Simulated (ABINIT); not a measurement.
**Si: single point with LDA**

Si:

```
CELL_PARAMETERS angstrom
3.83132 0.00000 0.00000
-1.91566 3.31802 0.00000
0.00000 0.00000 6.33262
ATOMIC_POSITIONS crystal
Si 0.66667 0.33333 0.93699
Si 0.33333 0.66667 0.43699
Si 0.66667 0.33333 0.56301
Si 0.33333 0.66667 0.06301
```

This isn't the form of Si at room conditions, which is diamond.

| Quantity | Value |
| --- | --- |
| Program | ABINIT 10.8.3 (patched build) |
| Task | single point |
| Functional | LDA |
| Potentials or basis | PseudoDojo NC SR LDA v0.4.1 standard |
| Cutoff | 381 eV |
| k mesh | 6 × 6 × 3 |
| Occupations | fermi-dirac, width 0.05 eV |
| Spin | no spin polarisation |

- Pressure: -2.4 GPa
- Largest force: 0.020 eV/Å
- Band gap on the k mesh: 0.32 eV, indirect (least direct gap 0.92 eV)
- Valence electrons inside the program's atomic spheres: Si 1.79, 1.78 (radii [1.0584] Å)

Forces in eV/Å, atoms in the order of the input:
```
Si   0.000  0.000  0.020
Si   0.000  0.000  0.020
Si   0.000  0.000 -0.020
Si   0.000  0.000 -0.020
```

Levels at points of the mesh, in eV from the valence-band top:
```csv
k point,band 4,band 5,band 6,band 7,band 8,band 9,band 10,band 11,band 12
"(0.00, 0.00, 0.00)",-1.51,-1.51,-0.35,0.00,0.00,0.92,1.97,1.97,2.28
"(0.50, 0.00, 0.00)",-5.99,-4.68,-3.05,-3.01,-1.43,0.32,2.26,2.91,3.09
```

Wall time 19 s on 1 thread of AMD EPYC (Zen 3), on a shared host, peak memory 0.06 GiB.

Caveat: an odd mesh through Γ misses points on the zone boundary, where band edges often lie.
